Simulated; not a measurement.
# Li2Pt: properties at the relaxed cell, part 3 of 4

This session takes Li2Pt and sets out to measure the bulk modulus from energies at several volumes.

DFT PBEsol, scalar-relativistic, plane waves, PAW.

### 5 Volume × 1.06

The input, input.yaml:

```yaml
crystal:
  lattice:
    - [4.2615404027, 0.0, 0.0]
    - [-2.1307702013, 3.690602248, 0.0]
    - [0.0, 0.0, 2.6697966594]
  atoms:
    - { symbol: Li, position: [0.3333333333, 0.6666666667, 0.5] }
    - { symbol: Li, position: [0.6666666667, 0.3333333333, 0.5] }
    - { symbol: Pt, position: [0.0, 0.0, 0.0] }
basis:
  ecutwfc: 420
kpoints:
  mp_grid: { grid: [12, 12, 16] }
hamiltonian:
  xc: pbesol
scf:
  occupations: { method: gaussian, width: 0.1 }
output:
  forces: true
  stress: true
  eigenvalues: true
relax:
  adjacent_minimum: "off"
  f_tol: 0.01
  max_steps: 30
  cell: { stress_tol: 0.1, fix: [volume] }
```

The run is started by

```bash
$ dft run input.yaml --threads 1 --pin off --max-ram 2560MiB --backend cpu --events-out ev --progress --plain --runs-dir out
```

What it wrote:

```text
Warning: RAYON_NUM_THREADS=1 ignored (pool sized by the plan → 1); use --threads N
Engine: dft, x86_64-unknown-linux-gnu
Pseudopotentials: kind: paw
Pseudopotential: Li, paw, valence charge 3, recommended cutoff 420 eV (normal), Li.paw
Pseudopotential: Pt, paw, valence charge 18, recommended cutoff 420 eV (normal), Pt.paw
Functional definition: PBEsol
  exchange = pbesol_x
  correlation = pbesol_c
Crystal: 3 atoms, lattice volume = 41.990 Å³
Basis set: ecut = 420 eV, 819 PW (Γ), exchange–correlation on 60×60×36 points (8 copies of the dense FFT grid, shifted against one another)
Bands: 16, of which v1, the nominal top of the filled ones, is band 12 counted from 1 (11 counted from 0)
Symmetry: 24 space group operations
Space group: P6/mmm (ITA 191), of the structure as read, at distance tolerance 3.5e-5 Å
k-points: 171 of 2304
Non-local potential: Li, projectors of the file, l = 0: 3, l = 1: 2, l = 2: 1
Non-local potential: Pt, projectors of the file, l = 0: 3, l = 1: 2, l = 2: 2, l = 3: 1
PAW form: soft (Blöchl's): semilocal exchange-correlation on the pseudo side does not see the compensation charge
PAW frozen core: Pt, regenerated for the run's functional, and the local potential with it (the file was generated under x = pbe(κ = 0.804, μ = 0.2195149727645171), c = pbe(β = 0.06672455060314922))
PAW one-centre angular grid: Li, 110 points (default); XC on 64 Gauss nodes
PAW one-centre angular grid: Pt, 590 points (default); XC on 64 Gauss nodes
Initial density: superposition of atomic densities (neutral atoms: chi_scale 0, normalization atom), corrected by the library's trained network
Initial wavefunctions: pseudopotential atomic-orbital guess
Functional: x = pbesol(κ = 0.804, μ = 0.12345679012345678), c = pbesol(β = 0.046)
SCF iter   1: F=—  HF=-12791.244379 eV  |F-HF|=—  |Δ(HF+E_count)|=         —  Δρ=2.89e-3  dr2=1.91e-3  ethr=1.77e-3  ⟨swp⟩=4.3  Hψ=11759  notcnv=0
preconditioner: auto → none  [metal: Δε(μ)=0.018 eV  Ē_g=7.765 eV  σ=0.100 eV  W_gap=0.10  n_scr=8 (ndim 8)  ℏωp=19.9 eV  f_vac=0.000  D(μ)=0.58/eV (n_scr^D=0)  sad-step TF]
SCF iter   2: F=—  HF=-12791.243645 eV  |F-HF|=—  |Δ(HF+E_count)|=   7.34e-4  Δρ=1.47e-3  dr2=6.36e-4  ethr=7.95e-6  ⟨swp⟩=2.1  Hψ=5286  notcnv=0
SCF iter   3: F=—  HF=-12791.243232 eV  |F-HF|=—  |Δ(HF+E_count)|=   4.13e-4  Δρ=1.39e-4  dr2=8.37e-6  ethr=2.65e-6  ⟨swp⟩=2.4  Hψ=4423  notcnv=0
SCF iter   4: F=—  HF=-12791.243232 eV  |F-HF|=—  |Δ(HF+E_count)|=   1.15e-7  Δρ=2.00e-5  dr2=1.23e-7  ethr=3.49e-8  ⟨swp⟩=2.5  Hψ=4164  notcnv=0
iter 5 did not close the SCF: its close was put off for the readings that it lacked (scf_convergence_deferred on its scf_iter line)
SCF iter   5: F=-12791.243232 eV  HF=-12791.243232 eV  |F-HF|=3.53e-9  |Δ(HF+E_count)|=   1.93e-8  Δρ=4.06e-6  dr2=7.88e-9  ethr=5.14e-10  ⟨swp⟩=2.4  Hψ=4268  notcnv=0
SCF iter   6: F=-12791.243232 eV  HF=-12791.243232 eV  |F-HF|=8.00e-11  |Δ(HF+E_count)|=  1.46e-11  Δρ=9.90e-7  dr2=2.67e-10  ethr=3.28e-11  ⟨swp⟩=2.3  Hψ=8456  notcnv=0
SCF 1 converged in 6 iterations: F = -12791.243232 eV  dr2 = 2.67e-10
relax step   1: F+E_penalty+E_count = -12791.24323220 eV  Δ(F+E_penalty+E_count) = +0.000e0 eV  max|allowed force component| = 1.234e-17 eV/Å  Δτ_max = 0.0000 Å  P = -3.788 GPa  Ω = 41.990 Å³  fix = [volume]  reactions: volume -3.788 GPa  (6 SCF iters, dr2 threshold 1.00e-7 eV, accepted)
Initial density: handed on by an earlier stage of this run
Initial wavefunctions: those handed on with the density
iter 1 solved again at ethr=5.45e-7 eV; its pass at ethr=3.10e-3 eV (dr2=1.31e-4 eV) is discarded
SCF iter   1: F=—  HF=-12791.244111 eV  |F-HF|=—  |Δ(HF+E_count)|=         —  Δρ=5.61e-4  dr2=7.04e-5  ethr=5.45e-7  ⟨swp⟩=2.2  Hψ=17126  notcnv=0
preconditioner: auto → none  [metal: Δε(μ)=0.025 eV  Ē_g=7.773 eV  σ=0.100 eV  W_gap=0.14  n_scr=8 (ndim 8)  ℏωp=19.9 eV  f_vac=0.000  D(μ)=0.59/eV (n_scr^D=0)]
SCF iter   2: F=—  HF=-12791.244103 eV  |F-HF|=—  |Δ(HF+E_count)|=   8.14e-6  Δρ=2.49e-4  dr2=8.13e-6  ethr=2.93e-7  ⟨swp⟩=1.0  Hψ=2753  notcnv=0
iter 3 did not close the SCF: its close was put off for the readings that it lacked (scf_convergence_deferred on its scf_iter line)
SCF iter   3: F=-12791.244103 eV  HF=-12791.244103 eV  |F-HF|=1.16e-8  |Δ(HF+E_count)|=   4.02e-7  Δρ=3.62e-5  dr2=1.78e-7  ethr=3.39e-8  ⟨swp⟩=1.6  Hψ=3159  notcnv=0
iter 4 did not close the SCF: its close was put off for the readings that it lacked (scf_convergence_deferred on its scf_iter line)
SCF iter   4: F=-12791.244103 eV  HF=-12791.244103 eV  |F-HF|=1.33e-9  |Δ(HF+E_count)|=   6.12e-8  Δρ=4.19e-6  dr2=4.35e-9  ethr=7.42e-10  ⟨swp⟩=2.7  Hψ=4646  notcnv=0
iter 5 did not close the SCF: its close was put off for the readings that it lacked (scf_convergence_deferred on its scf_iter line)
SCF iter   5: F=-12791.244103 eV  HF=-12791.244103 eV  |F-HF|=8.00e-11  |Δ(HF+E_count)|=   1.06e-9  Δρ=7.45e-7  dr2=4.98e-11  ethr=1.81e-11  ⟨swp⟩=2.5  Hψ=4177  notcnv=0
SCF iter   6: F=-12791.244103 eV  HF=-12791.244103 eV  |F-HF|=9.09e-12  |Δ(HF+E_count)|=  7.64e-11  Δρ=5.28e-8  dr2=2.76e-13  ethr=1.00e-12  ⟨swp⟩=1.0  Hψ=6156  notcnv=0
SCF 2 converged in 6 iterations: F = -12791.244103 eV  dr2 = 2.76e-13
relax step   2: F+E_penalty+E_count = -12791.24410347 eV  Δ(F+E_penalty+E_count) = -8.713e-4 eV  max|allowed force component| = 1.850e-17 eV/Å  Δτ_max = 0.0000 Å  P = -3.447 GPa  Ω = 41.990 Å³  energy of the carried Pulay correction = +1.261e-5 eV  fix = [volume]  reactions: volume -3.447 GPa  (6 SCF iters, dr2 threshold 3.00e-7 eV, accepted)
iter 1 solved again at ethr=1.37e-7 eV; its pass at ethr=3.10e-3 eV (dr2=3.28e-5 eV) is discarded
SCF iter   1: F=—  HF=-12791.244222 eV  |F-HF|=—  |Δ(HF+E_count)|=         —  Δρ=1.59e-4  dr2=5.56e-6  ethr=1.37e-7  ⟨swp⟩=2.1  Hψ=14751  notcnv=0
preconditioner: auto → none  [metal: Δε(μ)=0.021 eV  Ē_g=7.775 eV  σ=0.100 eV  W_gap=0.12  n_scr=8 (ndim 8)  ℏωp=19.9 eV  f_vac=0.000  D(μ)=0.59/eV (n_scr^D=0)]
SCF iter   2: F=—  HF=-12791.244222 eV  |F-HF|=—  |Δ(HF+E_count)|=   9.11e-8  Δρ=7.08e-5  dr2=6.42e-7  ethr=2.32e-8  ⟨swp⟩=2.2  Hψ=3721  notcnv=0
iter 3 did not close the SCF: its close was put off for the readings that it lacked (scf_convergence_deferred on its scf_iter line)
SCF iter   3: F=-12791.244222 eV  HF=-12791.244222 eV  |F-HF|=7.31e-9  |Δ(HF+E_count)|=   1.29e-8  Δρ=1.13e-5  dr2=2.40e-8  ethr=2.68e-9  ⟨swp⟩=1.2  Hψ=3104  notcnv=0
iter 4 did not close the SCF: its close was put off for the readings that it lacked (scf_convergence_deferred on its scf_iter line)
SCF iter   4: F=-12791.244222 eV  HF=-12791.244222 eV  |F-HF|=1.40e-10  |Δ(HF+E_count)|=  9.08e-10  Δρ=1.20e-6  dr2=3.52e-10  ethr=1.00e-10  ⟨swp⟩=2.2  Hψ=4216  notcnv=0
iter 5 did not close the SCF: its close was put off for the readings that it lacked (scf_convergence_deferred on its scf_iter line)
SCF iter   5: F=-12791.244222 eV  HF=-12791.244222 eV  |F-HF|=3.64e-12  |Δ(HF+E_count)|=  4.73e-11  Δρ=2.24e-7  dr2=5.20e-12  ethr=1.47e-12  ⟨swp⟩=2.5  Hψ=4263  notcnv=0
SCF iter   6: F=-12791.244222 eV  HF=-12791.244222 eV  |F-HF|=1.82e-12  |Δ(HF+E_count)|=  5.46e-12  Δρ=1.15e-8  dr2=2.72e-14  ethr=1.00e-12  ⟨swp⟩=1.0  Hψ=6156  notcnv=0
SCF 3 converged in 6 iterations: F = -12791.244222 eV  dr2 = 2.72e-14
relax step   3: F+E_penalty+E_count = -12791.24422221 eV  Δ(F+E_penalty+E_count) = -1.187e-4 eV  max|allowed force component| = 1.850e-17 eV/Å  Δτ_max = 0.0000 Å  P = -3.541 GPa  Ω = 41.990 Å³  energy of the carried Pulay correction = +9.255e-6 eV  fix = [volume]  reactions: volume -3.541 GPa  (6 SCF iters, dr2 threshold 2.69e-7 eV, accepted)
Initial wavefunctions: pseudopotential atomic-orbital guess (no wavefunctions were taken with the density)
iter 1 solved again at ethr=2.07e-8 eV; its pass at ethr=3.10e-3 eV (dr2=4.98e-6 eV) is discarded
SCF iter   1: F=—  HF=-12791.244211 eV  |F-HF|=—  |Δ(HF+E_count)|=         —  Δρ=1.82e-5  dr2=7.71e-9  ethr=2.07e-8  ⟨swp⟩=3.0  Hψ=19333  notcnv=0
preconditioner: auto → none  [metal: Δε(μ)=0.021 eV  Ē_g=7.774 eV  σ=0.100 eV  W_gap=0.12  n_scr=8 (ndim 8)  ℏωp=19.9 eV  f_vac=0.000  D(μ)=0.59/eV (n_scr^D=0)]
SCF iter   2: F=—  HF=-12791.244212 eV  |F-HF|=—  |Δ(HF+E_count)|=   1.77e-6  Δρ=8.85e-6  dr2=1.46e-9  ethr=3.21e-11  ⟨swp⟩=2.0  Hψ=4705  notcnv=0
iter 3 did not close the SCF: its close was put off for the readings that it lacked (scf_convergence_deferred on its scf_iter line)
SCF iter   3: F=-12791.244212 eV  HF=-12791.244212 eV  |F-HF|=7.99e-10  |Δ(HF+E_count)|=   2.52e-8  Δρ=1.50e-6  dr2=3.48e-11  ethr=6.10e-12  ⟨swp⟩=2.6  Hψ=4775  notcnv=0
iter 4 did not close the SCF: its close was put off for the readings that it lacked (scf_convergence_deferred on its scf_iter line)
SCF iter   4: F=-12791.244212 eV  HF=-12791.244212 eV  |F-HF|=1.82e-12  |Δ(HF+E_count)|=  7.99e-10  Δρ=1.49e-7  dr2=8.62e-13  ethr=1.00e-12  ⟨swp⟩=1.0  Hψ=2736  notcnv=0
iter 5 did not close the SCF: its close was put off for the readings that it lacked (scf_convergence_deferred on its scf_iter line)
SCF iter   5: F=-12791.244212 eV  HF=-12791.244212 eV  |F-HF|=3.64e-12  |Δ(HF+E_count)|=  3.64e-12  Δρ=1.12e-8  dr2=2.69e-14  ethr=1.00e-12  ⟨swp⟩=1.0  Hψ=2736  notcnv=0
iter 6 did not close the SCF: its close was put off for the readings that it lacked (scf_convergence_deferred on its scf_iter line)
SCF iter   6: F=-12791.244212 eV  HF=-12791.244212 eV  |F-HF|=3.64e-12  |Δ(HF+E_count)|=  1.82e-12  Δρ=2.89e-9  dr2=2.92e-15  ethr=1.00e-12  ⟨swp⟩=1.0  Hψ=2736  notcnv=0
SCF iter   7: F=-12791.244212 eV  HF=-12791.244212 eV  |F-HF|=5.46e-12  |Δ(HF+E_count)|=  1.82e-12  Δρ=7.60e-10  dr2=1.25e-16  ethr=1.00e-12  ⟨swp⟩=1.0  Hψ=6156  notcnv=0
SCF 4 converged in 7 iterations: F = -12791.244212 eV  dr2 = 1.25e-16
relax step   4: F+E_penalty+E_count = -12791.24421249 eV  Δ(F+E_penalty+E_count) = +9.714e-6 eV  max|allowed force component| = 2.236e-17 eV/Å  Δτ_max = 0.0000 Å  P = -3.541 GPa  Ω = 41.990 Å³  fix = [volume]  reactions: volume -3.541 GPa  stress off target by 8.88e-3 GPa on what of the cell is left free  SCF on the basis re-selected at this cell (its energy is not comparable with the rows above)  (7 SCF iters)
basis re-selected at this cell: Δ(F+E_penalty+E_count) = +9.714e-6 eV, ΔP = +0.000 GPa vs the last step (what re-selecting the basis moved, of the pressure what is left beyond the Pulay correction that the steps carried, after the strain that the cell walked since its last selection, with what the two solves' SCF thresholds leave and, on support functions, any second-order correction that the steps lacked; it is no measure of the basis error at this ecutwfc). This SCF's stress stands 8.88e-3 GPa from its target on what of the cell is left free (relax.cell.stress_tol is 1.00e-1 GPa) and its largest allowed force component is 2.24e-17 eV/Å (relax.f_tol is 1.00e-2 eV/Å): within both
SCF converged after 7 iterations
Free energy (F): -12791.244212 eV
Harris-Foulkes:  -12791.244212 eV  (|F-HF|=5.46e-12)
Internal energy: -12791.241280 eV  (E = F + TS)
E sigma→0 (E₀):  -12791.242746 eV
Entropy (-TS):   -0.002932 eV (-0.977 meV/atom)
Fermi energy:    9.546523 eV
--- Per-component energies (eV) ---
  E_band       = -491.616159
  E_kinetic    = 683.959425
  E_local      = -2734.992840  (includes V_loc(G=0)·N_el)
  E_nonlocal   = 137.197188
  E_hartree    = 1034.312334
  E_xc         = -281.740091
  E_vxc        = -330.129540  (∫ρ·V_xc dr)
  E_paw        = -9356.324448  (= ΣΔE_a)
  E_vpaw       = -316.275250  (= ΣTr[D̂ρ^β])
  E_aug_tail   = 0.000190  (compensation charges beyond the density's cutoff)
  E_ewald      = -2273.940019
  E_core_change = 0.286981  (= ΣΔE_core)
  E_smearing   = -0.002932  (= −TS)
  E_closure    = 0.000000  (closes the sum)
  Σ components = -12791.244212   (vs F -12791.244212, Δ=0.00e0)
--- Forces (eV/Å), atoms counted from 1 ---
  atom   1  Li    -0.00000000    -0.00000000    -0.00000000
  atom   2  Li     0.00000000     0.00000000     0.00000000
  atom   3  Pt    -0.00000000    -0.00000000     0.00000000
  max |Σ_I F_I| component: 2.31e-18 eV/Å
--- Stress (GPa, compression-positive) ---
       -3.536254       0.000000      -0.000000
        0.000000      -3.536254      -0.000000
       -0.000000      -0.000000      -3.549569
  P = ⅓ Tr σ = -3.5407 GPa (-35.407 kbar)
--- Band table (eV; the first three rows and the last of 171) ---
  k-point 0: bands = ["-88.1923", "-42.3327", "-42.3327", "-42.2857", "-35.6147", "-35.5224", "2.9337", "5.1582", "6.2946", "6.2946", "8.9357", "8.9357", "13.0995", "13.0995", "15.6040", "15.6040"]
  k-point 1: bands = ["-88.1915", "-42.3312", "-42.3312", "-42.3011", "-35.6134", "-35.5214", "3.0605", "5.2352", "6.3327", "6.3327", "8.7194", "8.7194", "13.3665", "13.3665", "15.6201", "15.6201"]
  k-point 2: bands = ["-88.1893", "-42.3449", "-42.3271", "-42.3271", "-35.6098", "-35.5185", "3.4178", "5.4777", "6.4435", "6.4435", "8.2029", "8.2029", "14.0400", "14.0400", "15.6663", "15.6663"]
  k-point 170: bands = ["-88.1714", "-42.6820", "-42.2949", "-42.2949", "-35.5387", "-35.5387", "5.4783", "5.4783", "7.3880", "7.3880", "8.2258", "10.7424", "11.7971", "11.7971", "14.6219", "16.9542"]
--- Relaxed structure (3 steps of the walk, 3 accepted, 1 SCFs on fresh bases) ---
  F+E_penalty+E_count = -12791.24421249 eV   max|allowed force component| = 2.236e-17 eV/Å   (the final SCF, on the basis selected at the relaxed cell)
  cell:  # Å, volume = 41.9896 Å³
    - [4.273051554465502, -2.8945561796743433e-11, 0.0]
    - [-2.1365257772076833, 3.7005711978621822, 0.0]
    - [0.0, 0.0, 2.655431731127264]
  atoms:
    - { symbol: Li, position: [0.33333333333333326, 0.6666666666666665, 0.5000000000000001] }
    - { symbol: Li, position: [0.6666666666666666, 0.33333333333333326, 0.5000000000000001] }
    - { symbol: Pt, position: [-1.2683782784850752e-36, -2.5367565569998987e-36, 0.0] }
```

Run time: 23 s. Hardware: 1 thread of Intel Xeon Platinum 8259CL at 2.50GHz (Skylake/Cascade Lake), shared host; peak memory 0.44 GiB.

Relaxation path:

| step | energy from step 1 (eV/cell) | largest force component (eV/Å) | pressure (GPa) | volume (Å³) |
| --- | --- | --- | --- | --- |
| 1 | 0.0000 | 0.0000 | -3.79 | 41.99 |
| 2 | -0.0009 | 0.0000 | -3.45 | 41.99 |
| 3 | -0.0010 | 0.0000 | -3.54 | 41.99 |
| 4 | -0.0010 | 0.0000 | -3.54 | 41.99 |

Step 1 is the start. Step 4 repeats the geometry before it on a plane-wave basis chosen anew for that cell, so its energy need not be comparable with the rows above.

|  | before | after | change |
| --- | --- | --- | --- |
| a (Å) | 4.262 | 4.273 | +0.3 % |
| b (Å) | 4.262 | 4.273 | +0.3 % |
| c (Å) | 2.670 | 2.655 | -0.5 % |
| volume (Å³/atom) | 14.00 | 14.00 | 0.0 % |
| shortest distance (Å) | 2.460 | 2.467 | +0.3 % |
| space group (0.01 Å) | P6/mmm | P6/mmm | same |

The run keeps the 24 symmetry operations of the start, so it could not have lowered the symmetry.

### 6 Volume × 0.91

input.yaml, as its differences from that of step 5:

```diff
@@ -2,5 +2,5 @@
   lattice:
-    - [4.2615404027, 0.0, 0.0]
-    - [-2.1307702013, 3.690602248, 0.0]
-    - [0.0, 0.0, 2.6697966594]
+    - [4.0136988585, 0.0, 0.0]
+    - [-2.0068494293, 3.4759651746, 0.0]
+    - [0.0, 0.0, 2.5837908919]
   atoms:
@@ -21,2 +21,6 @@
   eigenvalues: true
+  write_density: true
+  write_potential: true
+  elf: true
+  volumetric_format: npy
 relax:
```

The run is started by

```bash
$ dft run input.yaml --threads 1 --pin off --max-ram 2560MiB --backend cpu --events-out ev --progress --plain --runs-dir out
```

What it wrote, shortened:

```text
[...]
relax step   4: F+E_penalty+E_count = -12791.19276867 eV  Δ(F+E_penalty+E_count) = -1.458e-5 eV  max|allowed force component| = 3.084e-17 eV/Å  Δτ_max = 0.0000 Å  P = +7.695 GPa  Ω = 36.048 Å³  fix = [volume]  reactions: volume +7.695 GPa  stress off target by 1.79e-2 GPa on what of the [...]
SCF converged after 7 iterations
Free energy (F): -12791.192769 eV
[...]
E sigma→0 (E₀):  -12791.191099 eV
[...]
  cell:  # Å, volume = 36.0477 Å³
    - [4.000077776724963, 2.876939898392125e-11, 0.0]
    - [-2.0000388883873965, 3.464168971743011, 0.0]
    - [0.0, 0.0, 2.6014175233899133]
  atoms:
    - { symbol: Li, position: [0.33333333333333326, 0.6666666666666665, 0.4999999999999999] }
    - { symbol: Li, position: [0.6666666666666664, 0.33333333333333326, 0.4999999999999999] }
    - { symbol: Pt, position: [3.7431325955458723e-35, 2.1547188148365504e-35, 0.0] }
```

It took 22 s on 1 thread of Intel Xeon Platinum 8259CL at 2.50GHz (Skylake/Cascade Lake), shared host; peak memory 0.46 GiB.

Density in a lattice plane of the grid's cell (edges 4.00 and 4.00 Å, at 0.500 of the third edge), which holds Li.

Values in e/Å³, 12 rows by 12 columns:
```
0.45 0.36 0.25 0.17 0.11 0.09 0.09 0.11 0.16 0.25 0.36 0.45
0.33 0.25 0.18 0.14 0.30 0.58 0.23 0.13 0.18 0.25 0.33 0.36
0.22 0.17 0.14 0.73 3.89 3.49 0.60 0.13 0.17 0.21 0.25 0.25
0.14 0.11 0.30 3.89 9.46 3.89 0.30 0.11 0.14 0.17 0.18 0.16
0.10 0.09 0.58 3.49 3.89 0.72 0.10 0.09 0.11 0.13 0.13 0.11
0.08 0.09 0.23 0.60 0.30 0.10 0.08 0.10 0.30 0.60 0.23 0.09
0.10 0.11 0.13 0.13 0.11 0.09 0.10 0.72 3.89 3.49 0.58 0.09
0.14 0.16 0.18 0.17 0.14 0.11 0.30 3.89 9.46 3.89 0.30 0.11
0.22 0.25 0.25 0.21 0.17 0.13 0.60 3.49 3.89 0.73 0.14 0.17
0.33 0.36 0.33 0.25 0.18 0.13 0.23 0.58 0.30 0.14 0.18 0.25
0.45 0.45 0.36 0.25 0.16 0.11 0.09 0.09 0.11 0.17 0.25 0.36
0.52 0.45 0.33 0.22 0.14 0.10 0.08 0.10 0.14 0.22 0.33 0.45
```
Columns run along the first of these edges and rows up along the second, over one cell in 12 and 12 even steps from the bottom left corner. Atoms in the plane (fractional): Li at (0.33, 0.67), Li at (0.67, 0.33).

ELF in the same plane.

Values, 12 rows by 12 columns:
```
0.32 0.33 0.35 0.32 0.15 0.05 0.04 0.15 0.34 0.35 0.33 0.32
0.33 0.35 0.30 0.11 0.10 0.22 0.06 0.09 0.33 0.35 0.33 0.33
0.35 0.32 0.11 0.22 0.87 0.89 0.19 0.10 0.35 0.36 0.35 0.35
0.34 0.15 0.10 0.87 0.98 0.87 0.10 0.15 0.34 0.35 0.33 0.34
0.18 0.05 0.22 0.89 0.87 0.24 0.05 0.16 0.15 0.10 0.09 0.15
0.10 0.04 0.06 0.19 0.10 0.05 0.08 0.05 0.10 0.19 0.06 0.04
0.18 0.15 0.09 0.10 0.15 0.16 0.05 0.24 0.87 0.89 0.22 0.05
0.34 0.34 0.33 0.35 0.34 0.15 0.10 0.87 0.98 0.87 0.10 0.15
0.35 0.35 0.35 0.36 0.35 0.10 0.19 0.89 0.87 0.22 0.11 0.32
0.33 0.33 0.33 0.35 0.33 0.09 0.06 0.22 0.10 0.11 0.30 0.35
0.32 0.32 0.33 0.35 0.34 0.15 0.04 0.05 0.15 0.32 0.35 0.33
0.32 0.32 0.33 0.35 0.34 0.18 0.10 0.18 0.34 0.35 0.33 0.32
```
Columns run along the first of these edges and rows up along the second, over one cell in 12 and 12 even steps from the bottom left corner. Atoms in the plane (fractional): Li at (0.33, 0.67), Li at (0.67, 0.33).

Both are smooth fields of the valence electrons: close to the nuclei they are not physical.

(Continued in part 4 of 4.)
